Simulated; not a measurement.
# CoO: convergence and cost, part 4 of 4

Aim, for CoO: sweep the SCF method.

DFT PBE, scalar-relativistic, plane waves, PAW.

### 6 SCF method: davidson

File input.yaml:

```yaml
crystal:
  lattice:
    - [1.6022198417, 0.9250420569, 5.1329417806]
    - [-1.6022198417, 0.9250420569, 5.1329417806]
    - [0.0, -1.8500841138, 5.1329417806]
  atoms:
    - { symbol: Co, position: [0.99948773, 0.99948773, 0.99948773], spin: -2.27 }
    - { symbol: Co, position: [0.49949059, 0.49949059, 0.49949059], spin: 2.27 }
    - { symbol: O, position: [0.37549553, 0.37549553, 0.37549553], spin: -0.16 }
    - { symbol: O, position: [0.8755255, 0.8755255, 0.8755255], spin: 0.16 }
basis:
  ecutwfc: 420
kpoints:
  mp_grid: { grid: [12, 12, 12] }
hamiltonian:
  xc: pbe
scf:
  occupations: { method: gaussian, width: 0.01 }
  eigensolver: { kind: davidson }
output:
  forces: true
  stress: true
  eigenvalues: true
  populations: true
magnetization:
  spin_polarized: true
```

Command:

```bash
$ dft run input.yaml --threads 1 --pin off --max-ram 2560MiB --backend cpu --events-out ev --progress --plain --runs-dir out
```

The program printed:

```text
Warning: RAYON_NUM_THREADS=1 ignored (pool sized by the plan → 1); use --threads N
basis.fft_grid_basis auto: the FFT boxes are laid along the combinations [[1, 0, -1], [0, 1, -1], [0, 0, 1]] of the cell's own vectors, 3.204, 3.204 and 5.456 Å long. The dense box has 24×24×40 points. Along the cell's own vectors, as sized, it would have 40×40×40, 2.78 times as many. Of the 6 symmetry operations that the crystal satisfies within crystal.symmetry.tolerance (time reversal apart; of a slab, those that keep its plane) the dense box along the cell's own vectors carries 6, and the one as laid loses 4 of those. basis.fft_grid_basis: typed keeps the cell's own vectors: state it where this run's energies or levels are differenced outside the engine with another run's, or held beside a run that keeps those vectors.
Engine: dft, x86_64-unknown-linux-gnu
Pseudopotentials: kind: paw
Pseudopotential: Co, paw, valence charge 17, recommended cutoff 420 eV (normal), Co.paw
Pseudopotential: O, paw, valence charge 6, recommended cutoff 420 eV (normal), O.paw
Functional definition: PBE
  parameter kappa = 0.804
  parameter beta = 0.06672455060314922
  exchange = pbe_x(kappa = kappa, mu = beta*pi^2/3)
  correlation = pbe_c(beta = beta)
Crystal: 4 atoms, lattice volume = 45.646 Å³
Basis set: ecut = 420 eV, 911 PW (Γ), FFT grids on a1−a3, a2−a3, a3, exchange–correlation on 48×48×80 points (8 copies of the dense FFT grid, shifted against one another)
Bands: 31, of which v1, the nominal top of the filled ones, is band 23 counted from 1 (22 counted from 0)
Symmetry: 6 space group operations
Space group: R3m (ITA 160), of the structure as read, at distance tolerance 3.6e-5 Å
Magnetic group: BNS 160.65 (UNI 1295), of the structure as read, at distance tolerance 3.6e-5 Å
k-points: 189 of 1728 (time reversal used)
Non-local potential: Co, projectors of the file, l = 0: 3, l = 1: 2, l = 2: 3, l = 3: 1
Non-local potential: O, projectors of the file, l = 0: 2, l = 1: 2, l = 2: 1
PAW form: soft (Blöchl's): semilocal exchange-correlation on the pseudo side does not see the compensation charge
PAW one-centre angular grid: Co, 590 points (default); XC on 64 Gauss nodes
PAW one-centre angular grid: O, 110 points (default); XC on 64 Gauss nodes
Initial density: superposition of atomic densities (chi_scale 0.1, normalization cell, long waves kept (reshape's long-wave potential 0.00 eV rms))
Starting moments: Σ|m| = 4.86 μB on 4 of 4 sites
Starting magnetic order: compensated ferrimagnet; no operation exchanges its spin sublattices
Initial wavefunctions: pseudopotential atomic-orbital guess
Functional: x = pbe(κ = 0.804, μ = 0.2195149727645171), c = pbe(β = 0.06672455060314922)
iter 1 solved again at ethr=3.38e-2 eV; its pass at ethr=1.00e-1 eV (dr2=1.55e1 eV) is discarded
SCF iter   1: F=—  HF=-11381.569906 eV  |F-HF|=—  |Δ(HF+E_count)|=         —  Δρ=1.10e-1 (↑1.10e-1 ↓1.10e-1)  dr2=1.54e1  dr2_m=5.17e-1  M=-0.000 μB ∫|m|=3.687 μB  β_m=0.30  ethr=3.38e-2  ⟨swp⟩=2.0  Hψ=57403  notcnv=0
Mixer restart at iter 1: flushing history
preconditioner: auto → Kerker (q_TF=auto, 2.732 Å⁻¹)  [metal: Δε(μ)=0.001 eV  Ē_g=10.534 eV  σ=0.010 eV  W_gap=0.05  n_scr=16 (ndim 8)  ℏωp=30.1 eV  f_vac=0.000  D(μ)=5.78/eV (n_scr^D=90)]
spin=Collinear: Kerker preconditioning applied to the charge; magnetization (m = ρ↑ − ρ↓) channel mixes plain (no charge-response kernel on spin).
SCF iter   2: F=—  HF=-11382.087991 eV  |F-HF|=—  |Δ(HF+E_count)|=   5.18e-1  Δρ=4.63e-2 (↑4.63e-2 ↓4.62e-2)  dr2=3.27e0  dr2_m=9.52e-2  M=0.001 μB ∫|m|=4.048 μB  β_m=0.39  ethr=3.35e-2  ⟨swp⟩=2.0  Hψ=23454  notcnv=0  defer=2
SCF iter   3: F=—  HF=-11383.559438 eV  |F-HF|=—  |Δ(HF+E_count)|=    1.47e0  Δρ=2.58e-2 (↑2.58e-2 ↓2.58e-2)  dr2=3.95e-1  dr2_m=1.04e-1  M=0.001 μB ∫|m|=4.445 μB  β_m=0.63  ethr=7.11e-3  ⟨swp⟩=3.4  Hψ=28511  notcnv=0  defer=49
SCF iter   4: F=—  HF=-11384.775810 eV  |F-HF|=—  |Δ(HF+E_count)|=    1.22e0  Δρ=2.38e-2 (↑2.37e-2 ↓2.38e-2)  dr2=2.65e-1  dr2_m=1.38e-1  M=0.001 μB ∫|m|=4.783 μB  β_m=0.60  ethr=8.58e-4  ⟨swp⟩=3.4  Hψ=31235  notcnv=0  defer=91
iter 5 solved again at ethr=5.38e-5 eV; its pass at ethr=5.77e-4 eV (dr2=2.47e-2 eV) is discarded
SCF iter   5: F=—  HF=-11385.047241 eV  |F-HF|=—  |Δ(HF+E_count)|=   2.71e-1  Δρ=5.53e-3 (↑5.53e-3 ↓5.27e-3)  dr2=2.49e-2  dr2_m=3.07e-3  M=0.000 μB ∫|m|=4.932 μB  β_m=0.78  ethr=5.38e-5  ⟨swp⟩=2.4  Hψ=56593  notcnv=0  defer=66
SCF iter   6: F=—  HF=-11385.050036 eV  |F-HF|=—  |Δ(HF+E_count)|=   2.80e-3  Δρ=2.79e-3 (↑2.76e-3 ↓2.79e-3)  dr2=1.03e-2  dr2_m=1.22e-4  M=-0.000 μB ∫|m|=4.952 μB  β_m=0.83  ethr=5.38e-5  ⟨swp⟩=3.5  Hψ=28084  notcnv=0  defer=78
SCF iter   7: F=—  HF=-11385.050615 eV  |F-HF|=—  |Δ(HF+E_count)|=   5.78e-4  Δρ=2.35e-3 (↑1.10e-3 ↓2.35e-3)  dr2=2.34e-3  dr2_m=5.96e-4  M=0.000 μB ∫|m|=4.949 μB  β_m=0.90  ethr=2.23e-5  ⟨swp⟩=3.5  Hψ=28539  notcnv=0  defer=68
SCF iter   8: F=—  HF=-11385.051918 eV  |F-HF|=—  |Δ(HF+E_count)|=   1.30e-3  Δρ=1.70e-3 (↑1.70e-3 ↓8.01e-4)  dr2=1.46e-3  dr2_m=1.02e-4  M=-0.000 μB ∫|m|=4.946 μB  β_m=0.72  ethr=5.08e-6  ⟨swp⟩=4.3  Hψ=34340  notcnv=0  defer=28
SCF iter   9: F=—  HF=-11385.051857 eV  |F-HF|=—  |Δ(HF+E_count)|=   6.04e-5  Δρ=3.55e-4 (↑3.25e-4 ↓3.55e-4)  dr2=8.74e-5  dr2_m=2.34e-6  M=0.000 μB ∫|m|=4.944 μB  β_m=0.86  ethr=3.18e-6  ⟨swp⟩=3.3  Hψ=28795  notcnv=0  defer=29
SCF iter  10: F=—  HF=-11385.051805 eV  |F-HF|=—  |Δ(HF+E_count)|=   5.26e-5  Δρ=1.73e-4 (↑1.71e-4 ↓1.73e-4)  dr2=2.61e-5  dr2_m=1.29e-7  M=0.000 μB ∫|m|=4.944 μB  β_m=0.79  ethr=1.90e-7  ⟨swp⟩=3.0  Hψ=24633  notcnv=0  defer=8
SCF iter  11: F=—  HF=-11385.051801 eV  |F-HF|=—  |Δ(HF+E_count)|=   4.05e-6  Δρ=4.48e-5 (↑3.88e-5 ↓4.48e-5)  dr2=1.65e-6  dr2_m=1.17e-7  M=0.000 μB ∫|m|=4.944 μB  β_m=0.89  ethr=5.68e-8  ⟨swp⟩=3.1  Hψ=25720  notcnv=0  defer=8
SCF iter  12: F=—  HF=-11385.051802 eV  |F-HF|=—  |Δ(HF+E_count)|=   9.66e-7  Δρ=1.72e-5 (↑1.50e-5 ↓1.72e-5)  dr2=2.62e-7  dr2_m=1.56e-8  M=0.000 μB ∫|m|=4.944 μB  β_m=0.95  ethr=3.58e-9  ⟨swp⟩=3.0  Hψ=23986  notcnv=0  defer=5
SCF iter  13: F=—  HF=-11385.051802 eV  |F-HF|=—  |Δ(HF+E_count)|=   1.96e-7  Δρ=7.45e-6 (↑7.45e-6 ↓3.78e-6)  dr2=3.11e-8  dr2_m=3.93e-9  M=0.000 μB ∫|m|=4.944 μB  β_m=0.97  ethr=5.69e-10  ⟨swp⟩=3.0  Hψ=25682  notcnv=0  defer=5
SCF iter  14: F=-11385.051802 eV  HF=-11385.051802 eV  |F-HF|=2.20e-8  |Δ(HF+E_count)|=   1.81e-8  Δρ=5.27e-6 (↑5.27e-6 ↓2.65e-6)  dr2=2.36e-8  dr2_m=7.86e-10  M=0.000 μB ∫|m|=4.944 μB  ethr=6.76e-11  ⟨swp⟩=3.0  Hψ=22365  notcnv=0  defer=4
SCF 1 converged in 14 iterations: F = -11385.051802 eV  dr2 = 2.36e-8
  Residual-converged pass: ⟨swp⟩=2.0  Hψ=20389  notcnv=0  max |occ|·‖R‖ = 6.7e-6 eV (tolerance 6.7e-6 eV)  dr2=2.32e-8  dr2_m=8.12e-10  dr2_onsite=3.99e-9  max |Δocc| = 5.5e-10
SCF converged after 14 iterations
Magnetization: 0.0000 μB (23.0000 up, 23.0000 down)
Absolute magnetization: 4.9443 μB (∫|ρ↑−ρ↓|, with the PAW one-centre terms)
Spin contamination: 2.4907 ħ² per cell (⟨S²⟩ above its minimum at these occupations)
Per-site moments (μB) at R_I (Å): [(-2.066163061018154, 0.7874100006093925), (2.0665263403715155, 0.7876185372767301), (-0.14482934179360468, 0.7876185372767301), (0.14475231521052395, 0.7874100006093925)]
Free energy (F): -11385.051802 eV
Harris-Foulkes:  -11385.051802 eV  (|F-HF|=2.20e-8)
Internal energy: -11385.051802 eV  (E = F + TS)
E sigma→0 (E₀):  -11385.051802 eV
Fermi energy:    11.410791 eV
--- Per-component energies (eV) ---
  E_band       = -733.993823
  E_kinetic    = 1238.790401
  E_local      = -7747.945718  (includes V_loc(G=0)·N_el)
  E_nonlocal   = 1024.336749
  E_hartree    = 3197.641063
  E_xc         = -457.759184
  E_vxc        = -588.200292  (∫ρ·V_xc dr)
  E_paw        = -3352.710504  (= ΣΔE_a)
  E_vpaw       = -1056.264463  (= ΣTr[D̂ρ^β])
  E_aug_tail   = 0.005221  (compensation charges beyond the density's cutoff)
  E_ewald      = -5287.409829
  E_smearing   = -0.000000  (= −TS)
  E_closure    = -0.000000  (closes the sum)
  Σ components = -11385.051802   (vs F -11385.051802, Δ=0.00e0)
--- Forces (eV/Å), atoms counted from 1 ---
  atom   1  Co    -0.00000000    -0.00000000    -0.13508984
  atom   2  Co     0.00000000    -0.00000000    -0.13836767
  atom   3  O      0.00000000     0.00000000     0.14023539
  atom   4  O      0.00000000     0.00000000     0.13320858
  max |Σ_I F_I| component: 1.35e-5 eV/Å
--- Stress (GPa, compression-positive) ---
       -0.159643      -0.000000       0.000000
       -0.000000      -0.159643      -0.000000
        0.000000      -0.000000      -2.352721
  P = ⅓ Tr σ = -0.8907 GPa (-8.907 kbar)
--- Band table (eV; the first three rows and the last of 378) ---
  k-point 0 ↑: bands = ["-85.3069", "-82.6299", "-48.7452", "-48.5155", "-48.5155", "-46.1179", "-45.9040", "-45.9040", "-8.7584", "-8.0335", "4.3110", "5.2221", "5.2221", "5.3525", "6.1564", "6.1564", "9.1996", "9.1996", "9.5302", "10.3287", "10.3287", "11.0853", "11.0853", "11.4393", "13.0281", "13.3718", "13.3718", "16.9796", "18.6825", "24.7139", "24.7139"]
  k-point 1 ↑: bands = ["-85.3068", "-82.6298", "-48.7451", "-48.5165", "-48.5158", "-46.1177", "-45.9051", "-45.9042", "-8.7214", "-8.0187", "4.3774", "5.1366", "5.2479", "5.3714", "6.0547", "6.1703", "9.1621", "9.1916", "9.4809", "10.2975", "10.3001", "10.9461", "11.0782", "11.7730", "12.9746", "13.2975", "13.3262", "17.2479", "18.7059", "24.0665", "24.7574"]
  k-point 2 ↑: bands = ["-85.3066", "-82.6296", "-48.7448", "-48.5193", "-48.5164", "-46.1174", "-45.9083", "-45.9050", "-8.6181", "-7.9792", "4.5591", "4.9246", "5.3186", "5.4195", "5.8117", "6.2054", "9.0075", "9.1738", "9.3837", "10.2113", "10.2328", "10.7753", "11.0492", "12.3356", "12.9341", "13.1537", "13.1947", "17.9253", "18.7881", "22.9086", "23.7502"]
  k-point 188 ↓: bands = ["-85.3070", "-82.6297", "-48.7452", "-48.5156", "-48.5156", "-46.1176", "-45.9038", "-45.9038", "-8.5282", "-8.2771", "4.4551", "4.8631", "5.2635", "5.2635", "6.1572", "6.1572", "9.1009", "9.1009", "9.9733", "10.1077", "10.1077", "11.3813", "11.3813", "12.2536", "13.3440", "13.3440", "13.8452", "14.3060", "21.6957", "21.9592", "25.1387"]
--- Löwdin populations: 4 sites ---
  site symbol       q [e]    m [muB]
     0     Co     15.9586    -2.2238
     1     Co     15.9588     2.2240
     2      O      6.8913    -0.2089
     3      O      6.8913     0.2088
  spilling = 0.006524 (of n_electrons = 46.000000)
```

Run time: 67 s. Hardware: 1 thread of Intel Xeon Platinum 8488C (Sapphire Rapids), shared host; peak memory 0.57 GiB.

Read-out: -2846.2630 eV/atom at zero smearing, pressure -0.89 GPa, largest force 0.140 eV/Å and a gap of 0.06 eV on the mesh. Site moments in spheres: Co -2.07, Co +2.07, O -0.14, O +0.14 μB; cell moment 0.00 μB.

### 7 The sweep of the SCF method side by side

Broyden and MSR1 are mixers and start from plain atomic densities here; direct minimisation and the Davidson eigensolver start from the program's default start, so the two pairs are not like for like.

```tsv
SCF method	converged	SCF cycles	energy above the lowest (meV/atom)	CPU time
broyden	yes	23	0.00	67 s
msr1	yes	23	0.00	76 s
direct-min	yes	12	0.00	2.3 min
davidson	yes	14	0.00	67 s
```

The times were taken beside other jobs on the same host; read them as orders of magnitude.

Residual dr2 (eV) at cycles 1, 3, 5 and 9:

```tsv
SCF method	1	3	5	9
broyden	6.4e+00	2.6e-01	5.1e-02	4.8e-03
msr1	6.4e+00	2.7e-01	5.8e-02	5.6e-05
direct-min	1.5e+01	4.0e-01	5.8e-03	1.0e-07
davidson	1.5e+01	4.0e-01	2.5e-02	8.7e-05
```

### 8 Outcome

This closing draws on all 4 parts.

| quantity | value |
| --- | --- |
| fewest cycles, SCF method | 12 with direct-min |

**Reading.** For the SCF method, the fewest cycles, 12, come with direct-min; the most, 23, with broyden and msr1. All converged runs end on the same energy: here the setting changes the path, not the answer.
